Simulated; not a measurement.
# C₂H₆Cl₂Si: single points with varied inputs, part 2 of 2

Gaussian basis; the settings change from run to run. Earlier steps stand in the parts before.

## (9) PBE0-DH/x2c-TZVPPall

This run has charge -1, multiplicity 2, a grid of angular degree 11, the search for lower states set to light.

The input, in.yaml:

```yaml
crystal:
  periodic: [false, false, false]
  atoms:
    - {symbol: C, position_ang: [0.701810, 1.139972, 0.595628]}
    - {symbol: C, position_ang: [-0.532603, 0.466208, 0.002302]}
    - {symbol: Si, position_ang: [-0.273472, -1.324511, -0.406061]}
    - {symbol: Cl, position_ang: [-1.996572, -2.120563, -1.178515]}
    - {symbol: Cl, position_ang: [1.224235, -1.514012, -1.794548]}
    - {symbol: H, position_ang: [1.539333, 1.121644, -0.104859]}
    - {symbol: H, position_ang: [0.497346, 2.184156, 0.841882]}
    - {symbol: H, position_ang: [1.028492, 0.644622, 1.513610]}
    - {symbol: H, position_ang: [-0.858114, 0.973565, -0.911638]}
    - {symbol: H, position_ang: [-1.378250, 0.513074, 0.698046]}
    - {symbol: H, position_ang: [0.113196, -2.141255, 0.764651]}
basis:
  gaussian: {orbitals: x2c-TZVPPall, final_grid: {core_spheres: 5, valence_spheres: 4, degree: 11}}
total_charge: -1
magnetization: {spin_polarized: true, initial_magnetization: 1}
hamiltonian: {xc: {name: PBE0-DH}}
scf: {lower_state_search: light}
output: {forces: true}
```

The run is started by

```
dft run in.yaml --threads 2 --pin off --events-out ev --progress --plain --max-ram 32768MiB --backend cpu
```

The log of the run, cut to the lines that bear on the results:

```text
Functional definition: PBE0-DH
  name "PBE0-DH"
  cite "Brémond & Adamo, J. Chem. Phys. 135, 024106 (2011) doi:10.1063/1.3604569"
  cite "Perdew, Burke & Ernzerhof, Phys. Rev. Lett. 77, 3865 (1996) doi:10.1103/PhysRevLett.77.3865"
[...]
1586 factors; integrals over basis functions are off by at most 8.9e-4 eV
[...]
a density is far from that of the atoms, so the factors are made again for it
1631 factors; integrals over basis functions are off by at most 8.9e-4 eV
[...]
mean field -35173.18078928 eV, -1292.5905527678 hartree, gradient 3.8e-6 eV, S^2 0.753491; 8 other end points of the search recorded, 0 dependent functions left out
17 core orbitals not correlated: weight in the atoms' cores, before any rotation towards them, 1.000 or more for the frozen orbitals, at most 0.000 for the correlated occupied ones
[...]
Atom 1 at    -0.532603     0.466208     0.002302 Å, force    -0.005748    -0.506344    -0.162962 eV/Å
Atom 2 at    -0.273472    -1.324511    -0.406061 Å, force     1.981913     0.380948     2.220170 eV/Å
Atom 3 at    -1.996572    -2.120563    -1.178515 Å, force    -2.306541    -0.662133    -1.056151 eV/Å
Atom 4 at     1.224235    -1.514012    -1.794548 Å, force     0.577595     0.018714    -0.736293 eV/Å
Atom 5 at     1.539333     1.121644    -0.104859 Å, force    -0.111439    -0.095330     0.091128 eV/Å
Atom 6 at     0.497346     2.184156     0.841882 Å, force    -0.202020     0.717423     0.017438 eV/Å
Atom 7 at     1.028492     0.644622     1.513610 Å, force    -0.134015    -0.228962    -0.159223 eV/Å
Atom 8 at    -0.858114     0.973565    -0.911638 Å, force     0.026606     0.374890    -0.084011 eV/Å
Atom 9 at    -1.378250     0.513074     0.698046 Å, force     0.082476     0.058393     0.063115 eV/Å
Atom 10 at     0.113196    -2.141255     0.764651 Å, force    -0.052010    -0.062410    -0.123942 eV/Å
Dipole moment:    -0.161551    -0.236089    -0.380387 e Å
```

Run time: 4.5 min. Hardware: 2 threads, shared host; peak memory 1.3 GiB.

Largest force 3.000 eV/Å, ⟨S²⟩ 0.753.

## (10) HF/ANO-RCC-VTZP

Set apart from the defaults: density fitting with def2-universal-jkfit.

Changes to in.yaml since step 9:

```diff
@@ -15,7 +15,4 @@
 basis:
-  gaussian: {orbitals: x2c-TZVPPall, final_grid: {core_spheres: 5, valence_spheres: 4, degree: 11}}
-total_charge: -1
-magnetization: {spin_polarized: true, initial_magnetization: 1}
-hamiltonian: {xc: {name: PBE0-DH}}
-scf: {lower_state_search: light}
+  gaussian: {orbitals: ANO-RCC-VTZP, fitting: {mean_field: def2-universal-jkfit}}
+hamiltonian: {xc: {name: HF}}
 output: {forces: true}
```

Launched as before.

The log of the run, cut to the lines that bear on the results:

```text
Functional definition: HF
  name "HF"
  cite "Fock, Z. Phys. 61, 126 (1930) doi:10.1007/BF01340294"
  parent pbe
[...]
642 factors; integrals over basis functions are off by at most 5.4e-1 eV
[...]
mean field -35125.25794390 eV, -1290.8294206835 hartree, gradient 1.4e-5 eV, S^2 0.000000; 0 other end points of the search recorded, 0 dependent functions left out
[...]
reference -35125.25794390 eV, -1290.8294206835 hartree; 33, 33 occupied and 213, 213 virtual orbitals, 642 factors
Total energy: -35125.25794390 eV, -1290.8294206835 hartree
Relativity: scalar
Atom 0 at     0.701810     1.139972     0.595628 Å, force     0.380690     0.315386     0.191626 eV/Å
Atom 1 at    -0.532603     0.466208     0.002302 Å, force    -0.464587     0.085394    -0.116715 eV/Å
Atom 2 at    -0.273472    -1.324511    -0.406061 Å, force     0.099652    -0.214119     0.323406 eV/Å
Atom 3 at    -1.996572    -2.120563    -1.178515 Å, force    -0.118318    -0.064995    -0.054014 eV/Å
Atom 4 at     1.224235    -1.514012    -1.794548 Å, force     0.102111    -0.055342    -0.124592 eV/Å
Atom 5 at     1.539333     1.121644    -0.104859 Å, force    -0.257828     0.028662     0.223089 eV/Å
Atom 6 at     0.497346     2.184156     0.841882 Å, force     0.067355    -0.317052    -0.071345 eV/Å
Atom 7 at     1.028492     0.644622     1.513610 Å, force    -0.100117     0.144750    -0.253858 eV/Å
Atom 8 at    -0.858114     0.973565    -0.911638 Å, force     0.111942    -0.106390     0.290979 eV/Å
Atom 9 at    -1.378250     0.513074     0.698046 Å, force     0.262209     0.031700    -0.185483 eV/Å
Atom 10 at     0.113196    -2.141255     0.764651 Å, force    -0.083109     0.152007    -0.223091 eV/Å
Dipole moment:     0.014049     0.339517     0.330422 e Å
```

Wall time 11 s (2 threads, shared host); peak memory 0.61 GiB.

Largest force 0.530 eV/Å, dipole 2.28 D.

## (11) The runs in one table

```
               level  charge  multiplicity              geometry  functions  energy (eV)     time
         CCSD/6-31G*       0             1                scaled         99   -35035.396     11 s
  revPBE/def2-mTZVPP      -1             2               relaxed        149   -35090.893     29 s
     RPBE/def2-TZVPD       0             3               relaxed        263   -35090.257     16 s
 B2PLYP/x2c-TZVPPall       0             1               relaxed        272   -35182.066     19 s
    BLYP/aug-cc-pVTZ       0             1  scaled, point charge        380   -35098.637     15 s
    r2SCAN50/cc-pVDZ       1             2               relaxed        112   -35083.001     51 s
     B3LYP/def2-TZVP       0             1                shaken        209   -35098.146     10 s
PBE0-DH/x2c-TZVPPall      -1             2               relaxed        272   -35176.902  4.5 min
     HF/ANO-RCC-VTZP       0             1               relaxed        246   -35125.258     11 s
```

## (12) What came out

What follows sums up all 2 parts.

```
                                         quantity                          value
                                             runs                              9
                                         quickest          B3LYP/def2-TZVP, 10 s
                                          slowest  PBE0-DH/x2c-TZVPPall, 4.5 min
spread of total energies, same state and geometry                        56.8 eV
```

**Reading.** Run time spans a factor of 26, from B3LYP/def2-TZVP to PBE0-DH/x2c-TZVPPall. The jobs differ in tasks and options as well as level. The totals spread over 57 eV; they can't be compared across methods or bases. At the PBE0-D4/def2-TZVP geometry and in the same state, runs without warnings or point charges leave forces up to 0.53 eV/Å (HF/ANO-RCC-VTZP), against 18.7 eV/Å where the atoms were moved.

Hardware for the timed runs behind this: 2 threads (processor not recorded), plus one NVIDIA H100 GPU for one of the runs. Some GPUs were shared, and the program was a development build.
